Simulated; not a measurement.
# Cl on TiGe2 (010), part 2 of 2

The task, for TiGe2: compare the adsorption sites of Cl.

DFT PBEsol, scalar-relativistic, plane waves, PAW.

## Step 3: Cl at the hollow (nearest Ge) site

Input file input.yaml:

```yaml
crystal:
  lattice:
    - [4.9923952382, 0.0, 0.0]
    - [-2.4961976191, 4.2629633775, 0.0]
    - [0.0, 0.0, 25.5493974825]
  atoms:
    - { symbol: Ti, position: [0.0, 0.5, 0.3326888631] }
    - { symbol: Ge, position: [0.6683267701, 0.8366535403, 0.3326888631] }
    - { symbol: Ge, position: [0.3316732299, 0.1633464597, 0.3326888631] }
    - { symbol: Ti, position: [0.5, 0.0, 0.4181363768] }
    - { symbol: Ge, position: [0.8316732299, 0.6633464597, 0.4181363768] }
    - { symbol: Ge, position: [0.1683267701, 0.3366535403, 0.4181363768] }
    - { symbol: Ti, position: [0.5, 0.5, 0.5033624831] }
    - { symbol: Ge, position: [0.1746392336, 0.8314632434, 0.5060926358] }
    - { symbol: Ge, position: [0.8253607664, 0.1685367566, 0.5060926358] }
    - { symbol: Ti, position: [0.0, 0.0, 0.5876091792] }
    - { symbol: Ge, position: [0.3489509068, 0.6665453037, 0.5943664829] }
    - { symbol: Ge, position: [0.6510490932, 0.3334546963, 0.5943664829] }
    - { symbol: Cl, position: [0.0, 0.3333333333, 0.6679494314] }
basis:
  ecutwfc: 420
kpoints:
  mp_grid: { grid: [7, 7, 1] }
hamiltonian:
  xc: pbesol
scf:
  occupations: { method: gaussian, width: 0.1 }
output:
  forces: true
  eigenvalues: true
  write_density: true
  write_potential: true
  elf: true
  volumetric_format: npy
relax:
  adjacent_minimum: "off"
  f_tol: 0.03
  max_steps: 70
  constraints: [{ sites: [0, 1, 2, 3, 4, 5] }]
efield:
  axis: 3
  dipole_correction: true
  ramp_width: 0.04
```

Launch:

```console
> dft run input.yaml --threads 2 --pin off --max-ram 5120MiB --backend cpu --events-out ev --progress --plain --runs-dir out
```

Log:

```text
Warning: RAYON_NUM_THREADS=2 ignored (pool sized by the plan → 2); use --threads N
Engine: dft, x86_64-unknown-linux-gnu
Pseudopotentials: kind: paw
Pseudopotential: Ti, paw, valence charge 12, recommended cutoff 420 eV (normal), Ti.paw
Pseudopotential: Ge, paw, valence charge 14, recommended cutoff 420 eV (normal), Ge.paw
Pseudopotential: Cl, paw, valence charge 7, recommended cutoff 420 eV (normal), Cl.paw
Functional definition: PBEsol
  exchange = pbesol_x
  correlation = pbesol_c
Crystal: 13 atoms, lattice volume = 543.752 Å³
Basis set: ecut = 420 eV, 10619 PW (Γ), exchange–correlation on 72×72×360 points (8 copies of the dense FFT grid, shifted against one another)
Bands: 101, of which v1, the nominal top of the filled ones, is band 84 counted from 1 (83 counted from 0)
Symmetry: 1 space group operations
Space group: P1 (ITA 1), of the structure as read, at distance tolerance 8.2e-5 Å
k-points: 25 of 49 (time reversal used)
Non-local potential: Ti, projectors of the file, l = 0: 3, l = 1: 2, l = 2: 3, l = 3: 1
Non-local potential: Ge, projectors of the file, l = 0: 2, l = 1: 2, l = 2: 3, l = 3: 1
Non-local potential: Cl, projectors of the file, l = 0: 2, l = 1: 2, l = 2: 2
PAW form: soft (Blöchl's): semilocal exchange-correlation on the pseudo side does not see the compensation charge
PAW frozen core: Ti, regenerated for the run's functional, and the local potential with it (the file was generated under x = pbe(κ = 0.804, μ = 0.2195149727645171), c = pbe(β = 0.06672455060314922))
PAW frozen core: Ge, regenerated for the run's functional, and the local potential with it (the file was generated under x = pbe(κ = 0.804, μ = 0.2195149727645171), c = pbe(β = 0.06672455060314922))
PAW frozen core: Cl, regenerated for the run's functional, and the local potential with it (the file was generated under x = pbe(κ = 0.804, μ = 0.2195149727645171), c = pbe(β = 0.06672455060314922))
PAW one-centre angular grid: Ti, 590 points (default); XC on 64 Gauss nodes
PAW one-centre angular grid: Ge, 590 points (default); XC on 64 Gauss nodes
PAW one-centre angular grid: Cl, 110 points (default); XC on 64 Gauss nodes
Initial density: superposition of atomic densities (neutral atoms: chi_scale 0, normalization atom), corrected by the library's trained network
Initial wavefunctions: pseudopotential atomic-orbital guess
Functional: x = pbesol(κ = 0.804, μ = 0.12345679012345678), c = pbesol(β = 0.046)
SCF iter   1: F=—  HF=-44987.164533 eV  |F-HF|=—  |Δ(HF+E_count)|=         —  Δρ=4.97e-3  dr2=6.61e-1  ethr=1.77e-3  p=-0.113 e·Å  D=-3.76e-2 V/Å  ΔV_dip=0.96 eV  dr2_dipole=1.56e-1  V_vac-E_F(+/−)=5.14/4.18 eV  ⟨swp⟩=7.9  Hψ=10783  notcnv=0
efield: sawtooth ramp at fractional position 0.9803 (placed from the atoms, in the widest stretch of the axis that holds none; the zero of the levels goes with the place), width 0.0400; the density the first Hamiltonian is built on has a dipole p = -0.113 e·Å; the dipole correction subtracts the counter field D = -3.76e-2 V/Å, which shifts the + side's vacuum level by +0.96 eV against the − side's; the planar-averaged density in the ramp window peaks in size at 1.2e-5 e/Å³
preconditioner: auto → LDOS  [metal: Δε(μ)=0.007 eV  Ē_g=18.123 eV  σ=0.100 eV  W_gap=0.04  n_scr=96 (ndim 8)  ℏωp=18.5 eV  f_vac=0.567  D(μ)=10.13/eV (n_scr^D=68)  β→1.0]
SCF iter   2: F=—  HF=-44987.149121 eV  |F-HF|=—  |Δ(HF+E_count)|=   1.54e-2  Δρ=2.21e-3  dr2=3.52e-2  ethr=3.96e-4  p=-0.128 e·Å  D=-4.26e-2 V/Å  ΔV_dip=1.09 eV  dr2_dipole=2.60e-3  V_vac-E_F(+/−)=4.94/3.85 eV  ⟨swp⟩=2.2  Hψ=3708  notcnv=0  defer=238
SCF iter   3: F=—  HF=-44987.142840 eV  |F-HF|=—  |Δ(HF+E_count)|=   6.28e-3  Δρ=6.82e-4  dr2=5.49e-3  ethr=2.11e-5  p=-0.133 e·Å  D=-4.41e-2 V/Å  ΔV_dip=1.13 eV  dr2_dipole=9.67e-4  V_vac-E_F(+/−)=4.97/3.84 eV  ⟨swp⟩=2.2  Hψ=4599  notcnv=0  defer=238
SCF iter   4: F=—  HF=-44987.141721 eV  |F-HF|=—  |Δ(HF+E_count)|=   1.12e-3  Δρ=1.59e-4  dr2=2.68e-4  ethr=3.29e-6  p=-0.131 e·Å  D=-4.38e-2 V/Å  ΔV_dip=1.12 eV  dr2_dipole=2.28e-5  V_vac-E_F(+/−)=4.95/3.83 eV  ⟨swp⟩=3.0  Hψ=4282  notcnv=0  defer=238
iter 5 did not close the SCF: its close was put off for the readings that it lacked (scf_convergence_deferred on its scf_iter line)
SCF iter   5: F=-44987.141704 eV  HF=-44987.141705 eV  |F-HF|=1.77e-6  |Δ(HF+E_count)|=   1.52e-5  Δρ=5.06e-5  dr2=1.96e-5  ethr=1.61e-7  p=-0.132 e·Å  D=-4.39e-2 V/Å  ΔV_dip=1.12 eV  dr2_dipole=4.23e-7  V_vac-E_F(+/−)=4.95/3.83 eV  ⟨swp⟩=2.5  Hψ=4264  notcnv=0  defer=238
SCF iter   6: F=-44987.141710 eV  HF=-44987.141713 eV  |F-HF|=3.34e-6  |Δ(HF+E_count)|=   7.51e-6  Δρ=2.33e-5  dr2=5.94e-6  ethr=1.17e-8  p=-0.132 e·Å  D=-4.38e-2 V/Å  ΔV_dip=1.12 eV  dr2_dipole=5.24e-8  V_vac-E_F(+/−)=4.94/3.83 eV  ⟨swp⟩=19.6  Hψ=26235  notcnv=0
SCF 1 converged in 6 iterations: F = -44987.141710 eV  dr2 = 5.94e-6
relax step   1: F+E_penalty+E_count = -44987.14170957 eV  Δ(F+E_penalty+E_count) = +0.000e0 eV  max|allowed force component| = 1.065e0 eV/Å  Δτ_max = 0.0000 Å  (6 SCF iters, dr2 threshold 2.25e-5 eV, accepted)
[... from here on, the SCF cycles and remarks between the steps are left out ...]
relax step   2: F+E_penalty+E_count = -44987.56561131 eV  Δ(F+E_penalty+E_count) = -4.239e-1 eV  max|allowed force component| = 8.869e-1 eV/Å  Δτ_max = 0.1949 Å  (5 SCF iters, dr2 threshold 7.08e-5 eV, accepted)
relax step   3: F+E_penalty+E_count = -44987.85743697 eV  Δ(F+E_penalty+E_count) = -2.918e-1 eV  max|allowed force component| = 6.739e-1 eV/Å  Δτ_max = 0.1915 Å  (5 SCF iters, dr2 threshold 4.92e-5 eV, accepted)
relax step   4: F+E_penalty+E_count = -44988.05376580 eV  Δ(F+E_penalty+E_count) = -1.963e-1 eV  max|allowed force component| = 4.600e-1 eV/Å  Δτ_max = 0.1950 Å  (5 SCF iters, dr2 threshold 1.00e-4 eV, accepted)
relax step   5: F+E_penalty+E_count = -44988.17801087 eV  Δ(F+E_penalty+E_count) = -1.242e-1 eV  max|allowed force component| = 3.016e-1 eV/Å  Δτ_max = 0.1950 Å  (5 SCF iters, dr2 threshold 9.86e-5 eV, accepted)
relax step   6: F+E_penalty+E_count = -44988.27639864 eV  Δ(F+E_penalty+E_count) = -9.839e-2 eV  max|allowed force component| = 2.859e-1 eV/Å  Δτ_max = 0.1936 Å  (5 SCF iters, dr2 threshold 3.91e-5 eV, accepted)
relax step   7: F+E_penalty+E_count = -44988.34969404 eV  Δ(F+E_penalty+E_count) = -7.330e-2 eV  max|allowed force component| = 1.680e-1 eV/Å  Δτ_max = 0.2000 Å  (5 SCF iters, dr2 threshold 3.51e-5 eV, accepted)
relax step   8: F+E_penalty+E_count = -44988.39473538 eV  Δ(F+E_penalty+E_count) = -4.504e-2 eV  max|allowed force component| = 1.657e-1 eV/Å  Δτ_max = 0.1949 Å  (5 SCF iters, dr2 threshold 9.74e-6 eV, accepted)
relax step   9: F+E_penalty+E_count = -44988.41163319 eV  Δ(F+E_penalty+E_count) = -1.690e-2 eV  max|allowed force component| = 8.223e-2 eV/Å  Δτ_max = 0.2000 Å  (6 SCF iters, dr2 threshold 9.48e-6 eV, accepted)
relax step  10: F+E_penalty+E_count = -44988.41952671 eV  Δ(F+E_penalty+E_count) = -7.894e-3 eV  max|allowed force component| = 6.268e-2 eV/Å  Δτ_max = 0.1874 Å  (6 SCF iters, dr2 threshold 1.66e-6 eV, accepted)
relax step  11: F+E_penalty+E_count = -44988.42158009 eV  Δ(F+E_penalty+E_count) = -2.053e-3 eV  max|allowed force component| = 9.513e-3 eV/Å  Δτ_max = 0.0714 Å  (6 SCF iters, dr2 threshold 9.67e-7 eV, accepted)
relax step  12: F+E_penalty+E_count = -44988.42158012 eV  Δ(F+E_penalty+E_count) = -2.632e-8 eV  max|allowed force component| = 9.525e-3 eV/Å  Δτ_max = 0.0000 Å  (2 SCF iters, accepted)
relax step  13: F+E_penalty+E_count = -44988.42198526 eV  Δ(F+E_penalty+E_count) = -4.051e-4 eV  max|allowed force component| = 2.592e-2 eV/Å  Δτ_max = 0.0747 Å  (6 SCF iters, accepted)
WARN: The output density's exchange-correlation potential varies sharply where the density is thin. Do not read a vacuum level from v_tot or v_xc, or from such a field of the output density. On a cell that repeats whose density bears no net charge and no dipole along the vacuum's axis use v_es (v_loc + v_h of the components); under efield.dipole_correction with no amplitude use v_es + v_field, which holds any external_charges[].barrier, or the levels of the report's work_function block, which leave it out; under a non-zero efield.amplitude the vacuum is tilted and has no level; on a cell that repeats and bears such a dipole with no correction it is tilted too, and efield.dipole_correction with no amplitude gives each side of its ramp a level where efield: is served; in a cell that repeats whose density bears a net charge (total_charge, or a fill off its count) it is curved and has none; of a slab under crystal.periodic whose density bears no net charge use v_es, which has a level on each side, short of where the two are joined; of another it falls or rises all the way out and has none; of a slab beside external_charges read slab_vacuum_level instead, which it has where they leave it neutral. The grid or the basis barely resolves most such structure, and the values can differ between equally converged runs; as a rule a tighter scf.convergence.dr2_threshold does not remove it. Where the density itself ripples (under the LDA too) a higher basis.ecutwfc lessens it. The files hold the spikes' plane waves up to the density's cutoff. Files: v_tot_of_output_density and the like, and their columns of v_z.tsv (output.write_potential); v_xc_of_output_density and the like, and their columns of v_comp_z.tsv (output.write_potential_components). Measured: with its Gaussian average of σ = 0.25 Å subtracted twice, the exchange-correlation potential is over 0.1 eV at 705 of the grid points where the equally averaged density (valence and model cores) is under 1e-3 e/Å³, and 0.480 eV at the most among them, at an averaged density of 9.6e-4 e/Å³. The input density's (outcome.potential() and, of a run that writes arrays, v_tot and v_xc) is over 0.1 eV, so measured, at 714 points of its own thin density, 0.480 eV at the most. See output.write_potential in the manual, Limitations
SCF converged after 6 iterations
Free energy (F): -44988.421985 eV
Harris-Foulkes:  -44988.421985 eV  (|F-HF|=1.74e-8)
Internal energy: -44988.371282 eV  (E = F + TS)
E sigma→0 (E₀):  -44988.396634 eV
Entropy (-TS):   -0.050703 eV (-3.900 meV/atom)
Fermi energy:    2.212124 eV
Dipole field:    D = -0.066442 V/Å  (p = -0.199656 e·Å, saw-weighted, corrected)
Work function:   Φ+ = 5.5528 eV   Φ− = 3.8552 eV
Levels:          The Fermi level and band energies are counted from a zero that moves with the ramp; work functions are not
--- Per-component energies (eV) ---
  E_band       = -3093.010543
  E_kinetic    = 2145.455780
  E_local      = -224237.084209  (includes V_loc(G=0)·N_el)
  E_nonlocal   = 3421.445355
  E_hartree    = 109943.155286
  E_xc         = -1096.991287
  E_vxc        = -1130.765620  (∫ρ·V_xc dr)
  E_paw        = -20556.756975  (= ΣΔE_a)
  E_vpaw       = -3170.148567  (= ΣTr[D̂ρ^β])
  E_aug_tail   = 0.002795  (compensation charges beyond the density's cutoff)
  E_efield     = 0.006633  (sawtooth field / dipole correction)
  E_vefield    = -8.227583  (∫n·V_field dr)
  E_ewald      = 85384.415881
  E_core_change = 7.979459  (= ΣΔE_core)
  E_smearing   = -0.050703  (= −TS)
  E_closure    = 0.000000  (closes the sum)
  Σ components = -44988.421985   (vs F -44988.421985, Δ=0.00e0)
--- Forces (eV/Å), atoms counted from 1 ---
  atom   1  Ti     0.00034052    -0.00011142     0.61707025
  atom   2  Ge    -0.01391669    -0.18682659    -0.43307841
  atom   3  Ge     0.01363466     0.18662062    -0.43333978
  atom   4  Ti    -0.00099466    -0.00125801     0.44905041
  atom   5  Ge    -0.13659743    -0.00406631    -0.10259928
  atom   6  Ge     0.13661401     0.00361882    -0.10588397
  atom   7  Ti     0.00543653    -0.00097854     0.00676855
  atom   8  Ge    -0.00963793     0.00294017     0.00205627
  atom   9  Ge     0.00585036    -0.00219832     0.00644040
  atom  10  Ti     0.00235027     0.00367897     0.00820410
  atom  11  Ge    -0.00170439    -0.00349788     0.00779366
  atom  12  Ge    -0.00078621     0.00160017     0.00346448
  atom  13  Cl    -0.00061528     0.00045215    -0.02592012
  max |Σ_I F_I| component: 2.66e-5 eV/Å
--- Band table (eV; the first three rows and the last of 25) ---
  k-point 0: bands = ["-54.8697", "-54.7855", "-54.3677", "-54.3054", "-31.4012", "-31.3199", "-31.2039", "-31.1630", "-31.1404", "-31.0643", "-30.7969", "-30.7748", "-30.7616", "-30.7249", "-30.7029", "-30.6952", "-22.3314", "-22.3035", "-22.2938", "-22.2663", "-22.2541", "-22.2530", "-22.2351", "-22.2211", "-22.2154", "-22.2132", "-22.2131", "-22.2091", "-22.2000", "-22.1928", "-22.1883", "-22.1851", "-22.1837", "-22.1768", "-22.1712", "-22.1710", "-22.1663", "-22.1583", "-22.1536", "-22.1505", "-22.1422", "-22.1406", "-22.1346", "-22.1337", "-22.1285", "-22.1279", "-22.1242", "-22.1213", "-22.1031", "-22.0992", "-22.0958", "-22.0949", "-22.0816", "-22.0740", "-22.0695", "-22.0559", "-12.9388", "-10.4444", "-9.4329", "-7.6786", "-6.0492", "-4.6205", "-4.0763", "-3.1268", "-2.7310", "-2.5903", "-2.5673", "-2.1482", "-1.9665", "-1.7935", "-1.0953", "-1.0900", "-1.0169", "-0.8769", "-0.6979", "-0.2060", "0.3493", "0.4046", "0.5189", "0.8120", "0.9253", "1.0140", "1.0941", "2.1910", "2.2600", "2.6501", "2.8421", "2.9248", "3.3564", "3.4842", "3.7698", "4.1881", "4.5866", "4.6222", "4.8412", "4.9209", "5.0051", "5.0208", "5.1467", "5.1532", "5.3583"]
[... 3 lines left out ...]
--- Relaxed structure (13 steps of the walk, 13 accepted, 0 SCFs on fresh bases) ---
  F+E_penalty+E_count = -44988.42198526 eV   max|allowed force component| = 2.592e-2 eV/Å
  atoms:
    - { symbol: Ti, position: [0.0, 0.5, 0.33268886310000007] }
    - { symbol: Ge, position: [0.6683267701, 0.8366535403, 0.33268886310000007] }
    - { symbol: Ge, position: [0.33167322990000003, 0.1633464597, 0.33268886310000007] }
    - { symbol: Ti, position: [0.5, 0.0, 0.41813637680000004] }
    - { symbol: Ge, position: [0.8316732299, 0.6633464597000001, 0.41813637680000004] }
    - { symbol: Ge, position: [0.16832677010000002, 0.33665354030000005, 0.41813637680000004] }
    - { symbol: Ti, position: [0.49984736527189155, 0.49991072283195653, 0.5048250176215188] }
    - { symbol: Ge, position: [0.17340193862460526, 0.8387527518909109, 0.5056094583815167] }
    - { symbol: Ge, position: [0.8266555383886117, 0.16101586699072495, 0.5055753470666616] }
    - { symbol: Ti, position: [-0.0003013825920944251, -0.0002966377437115314, 0.5948425408985967] }
    - { symbol: Ge, position: [0.32911331171670366, 0.678516907865863, 0.5908098945428548] }
    - { symbol: Ge, position: [0.671552640478295, 0.3218516123780827, 0.5907948381710033] }
    - { symbol: Cl, position: [0.0006568274304866041, 0.0003147478838453788, 0.6815264170711249] }
```

Run time: 9.2 min. Hardware: 2 threads of Intel Xeon 6975P-C (Granite Rapids), shared host; peak memory 1.7 GiB.

Relaxation path:

| step | E - E(step 1) (eV/cell) | largest force component (eV/Å) |
| --- | --- | --- |
| 1 | 0.0000 | 1.0647 |
| 2 | -0.4239 | 0.8869 |
| 3 | -0.7157 | 0.6739 |
| 4 | -0.9121 | 0.4600 |
| 5 | -1.0363 | 0.3016 |
| 6 | -1.1347 | 0.2859 |
| 7 | -1.2080 | 0.1680 |
| 8 | -1.2530 | 0.1657 |
| 9 | -1.2699 | 0.0822 |
| 10 | -1.2778 | 0.0627 |
| 11 | -1.2799 | 0.0095 |
| 12 | -1.2799 | 0.0095 |
| 13 | -1.2803 | 0.0259 |

Step 1 is the start.

From the log: work function 5.55 eV (top face), 3.86 eV (bottom face); dipole along +c -0.200 e·Å per cell.

Plane-averaged electrostatic potential energy of an electron across the slab, counted from the Fermi level:

z (Å), V (eV) and a bar:
```
     2.55       3.85 ###########################
     2.84       3.85 ###########################
     3.41       3.85 ###########################
     3.69       3.85 ###########################
     4.26       3.85 ###########################
     4.54       3.85 ###########################
     5.11       3.84 ###########################
     5.39       3.83 ###########################
     5.96       3.76 ###########################
     6.25       3.67 ###########################
     6.81       3.10 ##########################
     7.10       2.33 #########################
     7.66      -2.55 #################
     7.95      -7.80 #########
     8.52     -13.32 
     8.80     -11.47 ###
     9.37      -2.47 #################
     9.65      -1.20 ###################
    10.22      -9.21 #######
    10.50     -12.68 #
    11.07     -10.36 #####
    11.36      -5.57 ############
    11.92      -1.21 ###################
    12.21      -4.98 #############
    12.77     -12.97 #
    13.06     -12.91 #
    13.63      -4.83 #############
    13.91      -1.28 ###################
    14.48      -6.10 ###########
    14.76     -10.74 ####
    15.33     -12.46 #
    15.61      -8.86 #######
    16.18       0.72 ######################
    16.47       2.44 #########################
    17.03       0.64 ######################
    17.32      -0.29 #####################
    17.88       1.78 ########################
    18.17       3.89 ###########################
    18.74       5.33 ##############################
    19.02       5.47 ##############################
    19.59       5.54 ##############################
    19.87       5.55 ##############################
    20.44       5.55 ##############################
    20.72       5.55 ##############################
    21.29       5.55 ##############################
    21.58       5.55 ##############################
    22.14       5.55 ##############################
    22.43       5.55 ##############################
    22.99       5.55 ##############################
    23.28       5.55 ##############################
```

Density in a lattice plane of the grid's cell (edges 4.99 and 25.55 Å, at 0.000 of the third edge), which holds Ti and Cl.

Ten even steps from ' ' (0.00 e/Å³) to '@' (9.90 e/Å³):
```
            
            
            
            
            
..          
..          
@@          
            
            
      ..    
      ++    
            
            
            
            
            
            
            
            
```
Columns run along the first of these edges and rows up along the second, over one cell in 6 and 20 even steps from the bottom left corner. Atoms in the plane (fractional): Ti at (0.50, 0.42), Ti at (1.00, 0.59), Cl at (0.00, 0.68).

ELF in the same plane.

Values, 12 rows by 6 columns:
```
0.00 0.00 0.00 0.00 0.00 0.00
0.00 0.00 0.00 0.00 0.00 0.00
0.32 0.21 0.04 0.00 0.04 0.21
0.59 0.84 0.13 0.02 0.13 0.84
0.29 0.28 0.36 0.38 0.36 0.28
0.34 0.39 0.38 0.41 0.38 0.39
0.36 0.33 0.33 0.03 0.33 0.33
0.39 0.39 0.40 0.37 0.40 0.39
0.05 0.16 0.20 0.11 0.20 0.16
0.00 0.00 0.00 0.00 0.00 0.00
0.00 0.00 0.00 0.00 0.00 0.00
0.00 0.00 0.00 0.00 0.00 0.00
```
Columns run along the first of these edges and rows up along the second, over one cell in 6 and 12 even steps from the bottom left corner. Atoms in the plane (fractional): Ti at (0.50, 0.42), Ti at (1.00, 0.59), Cl at (0.00, 0.68).

Both are smooth fields of the valence electrons: close to the nuclei they are not physical.

Outside the cores ELF peaks at 0.89 in the shell around Cl, 0.8 Å from Cl; 0.67 beside Ge, off the lines to its neighbours, 1.3 Å from Ge; 0.60 on the Ge–Ge line, 1.3 Å from Ge.

## Step 4: Adsorption of Cl: the sites compared

E_ads = E(slab + Cl) − E(slab) − E(free Cl), negative where bound. The free Cl was computed alone in a box, spin-polarised where it has unpaired electrons: -1059.113 eV. Places are fractions of a and b; there is one adsorbate per 21.3 Å². Heights count from the highest slab atom, and bonded means within 1.25 times the sum of covalent radii.

| start | ends at | E_ads (eV) | height (Å) | shortest contact (Å) | Δφ, top (eV) | Δ dipole (e·Å) |
| --- | --- | --- | --- | --- | --- | --- |
| top (Ge) at (0.35, 0.67) | (0.00, 0.00), 1 bonded | -4.22 | 2.21 | Cl–Ti 2.21 | +1.43 | -0.167 |
| hollow (nearest Ge) at (0.00, 0.33) | (0.00, 0.00), 1 bonded | -4.22 | 2.21 | Cl–Ti 2.21 | +1.44 | -0.168 |

## Step 5: Outcome

What follows sums up all 2 parts.

```
      quantity                                                                      value
Cl: lowest end  E_ads -4.22 eV, from the hollow (nearest Ge) start, 1 bonded, 2.21 Å high
```

Cl binds with 4.22 eV at best, a strong chemical bond when counted from the free atom, not from the element's molecule or solid; the ends span 0.00 eV. On the way to the lowest end the anchoring atom slid 1.6 Å from where it was put. It raises the work function by 1.44 eV, as a dipole layer with its negative end outwards does. The slab runs have no spin polarisation, while the free adsorbate has its spin; a moment that survived on the surface would lower E_ads. Spin polarisation is off in the runs that give these values; a magnetic solution could lie lower.
